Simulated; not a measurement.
This script for a check of forces and pressure against finite differences of AlN (distorted cell) with the Python package of the program (0.2.0) holds a mistake.

`fdcheck_aln.py`:
```python
'''Do the forces of AlN match the slope of the free energy, atoms off their sites.'''

from dataclasses import dataclass

import dft as az
import numpy as np


@dataclass(frozen=True)
class Settings:
    xc: str = 'PBE'
    max_iterations: int = 3
    ecut: int = 540
    mesh: tuple[int, ...] = (6, 6, 4)
    scf_tol: float = 1e-09


settings = Settings()

vectors0 = np.array([
    [3.10915, -0.06257, 0.01242],
    [-1.60877, 2.70815, 0.01851],
    [0.01987, 0.04567, 4.99976],
])
sites = [
    ('Al', (0.31865, 0.66023, 0.00228)),
    ('Al', (0.66466, 0.33346, 0.50031)),
    ('N', (0.3262, 0.66241, 0.38248)),
    ('N', (0.67194, 0.35037, 0.88721)),
]


def crystal_on(cell):
    crystal = az.Crystal(lattice=az.Lattice.of(cell))
    for symbol, position in sites:
        crystal = crystal.atom(symbol, position)
    return crystal


def main() -> None:
    def solve(crystal):
        return (
            crystal.calculation()
            .functional(settings.xc)
            .occupations(az.OccupationsMethod.FIXED)
            .scf(max_iterations=settings.max_iterations)
            .basis(settings.ecut, xc_grid=2)
            .kpoints(*settings.mesh)
            .scf(tolerance=settings.scf_tol)
            .forces()
            .stress()
            .run(threads=1)
        ).report


    centre = solve(crystal_on(vectors0))
    start = crystal_on(vectors0)
    # central difference: F = -(E(+h) - E(-h)) / 2h
    print(f'force on atom 1 along z: analytic {centre["forces_ev_ang"][1][2]:.4f} eV/A')
    for h in (0.005, 0.02):
        shift = np.eye(3)[2] * h @ np.linalg.inv(vectors0)
        plus, minus = (solve(start.move(1, to=np.array(sites[1][1]) + sign * shift))['lagrangian_ev'] for sign in (1, -1))
        print(f'  step {h} A: numerical {-(plus - minus) / (2 * h):.4f} eV/A')
    # P = -dF/dV; the difference feels the change of the plane-wave count with the cell
    volume = abs(np.linalg.det(vectors0))
    larger, smaller = (solve(crystal_on(vectors0 * (1 + sign * 0.005) ** (1 / 3)))['lagrangian_ev'] for sign in (1, -1))
    numerical = -(larger - smaller) / (0.01 * volume) * 160.21766
    print(f'pressure: analytic {np.trace(centre["stress_gpa"]) / 3:.3f}, numerical {numerical:.3f} GPa')


if __name__ == '__main__':
    main()
```

```console
$ python fdcheck_aln.py
DeckWarning: output.stress: scf.convergence.dr2_threshold = 1e-9 eV is looser than the 4e-10 eV advised for a printed stress (1e-10 eV for each atom of the cell: 4). What an SCF threshold leaves in a stress goes as its square root, and in the free energy as the threshold itself, and one threshold admits the most on a small cell: of the crystals measured, under no hybrid functional and no lock of the moments, on runs that ended without the residual-converged pass, on stresses that held no estimate of that error, the worst erred by over 100 MPa in a component at 1e-7 eV an atom and by under 5 at 1e-10. Set scf.convergence.dr2_threshold to 4e-10 eV or tighter. The threshold is an SCF's pass mark: one that does not reach it within its budget of iterations ends unconverged, or closes short of it on a stop that the run arms, and scf.convergence.dr2_threshold's page says what that costs each kind of run
Traceback (most recent call last):
  File "fdcheck_aln.py", line 72, in <module>
    main()
    ~~~~^^
  File "fdcheck_aln.py", line 56, in main
    centre = solve(crystal_on(vectors0))
  File "fdcheck_aln.py", line 52, in solve
    .run(threads=1)
     ~~~^^^^^^^^^^^
  ...
dft.NonConvergedError: did not converge after 3 iterations: dr2 = 1.45e-5 (threshold 1.00e-9), under the density mixer `msr1`, which `scf.mixing.algorithm: auto` chose by the deck's other keys (type `scf.mixing.algorithm: msr1` to keep it); at k-index 0, counted from 0 in this SCF's own list of k-points, the highest band that the last eigensolve's fill by count filled, 7.249615 eV, and the lowest that it left empty, 11.400358 eV, lay 4.151e0 eV apart, the closest at any k-point: where those lie closer than the levels still move from one iteration to the next, and no symmetry of the run holds them equal, such a fill need not settle, and opposed starting moments at zero total moment, or else a narrow smearing, may settle it (`scf.occupations.method`, Limitations, in the input reference); raise `scf.max_iter`, which need not help a stalled SCF, or adjust the mixing (`scf.mixing`) or, under a smearing, its width (`scf.occupations.width`, in either direction: another width is another result); this run sums exchange and correlation on more points than the dense box has (`basis.xc_grid`), where a deck that converges on the dense box may not converge: try another level (where the key [...]
$ echo $?
1
```
(Warnings from the package without file and line, shortened; library frames cut from the traceback.)

What is wrong, and how is it mended?

The fault: the SCF is allowed too few iterations. Mended:

```diff
--- before
+++ after
@@ -11,3 +11,2 @@
     xc: str = 'PBE'
-    max_iterations: int = 3
     ecut: int = 540
@@ -45,3 +44,2 @@
             .occupations(az.OccupationsMethod.FIXED)
-            .scf(max_iterations=settings.max_iterations)
             .basis(settings.ecut, xc_grid=2)
```

After the fix:

```console
$ python fdcheck_aln.py
DeckWarning: output.stress: scf.convergence.dr2_threshold = 1e-9 eV is looser than the 4e-10 eV advised for a printed stress (1e-10 eV for each atom of the cell: 4). What an SCF threshold leaves in a stress goes as its square root, and in the free energy as the threshold itself, and one threshold admits the most on a small cell: of the crystals measured, under no hybrid functional and no lock of the moments, on runs that ended without the residual-converged pass, on stresses that held no [...]
force on atom 1 along z: analytic 0.3641 eV/A
  step 0.005 A: numerical 0.3638 eV/A
  step 0.02 A: numerical 0.3592 eV/A
pressure: analytic 5.484, numerical 5.488 GPa
```
(Warnings from the package without file and line, shortened.)

What to keep in mind:
- Of the deposited cell: the entry's cell lengths or inner coordinates differ somewhat from later room-temperature determinations.
- Pressure is positive in compression.
- The cell is a database structure, distorted on purpose.
- Wall time of the script: 29 s on 1 thread of Intel(R) Xeon(R) Processor @ 2.30GHz, on a shared host, peak memory 0.54 GiB.
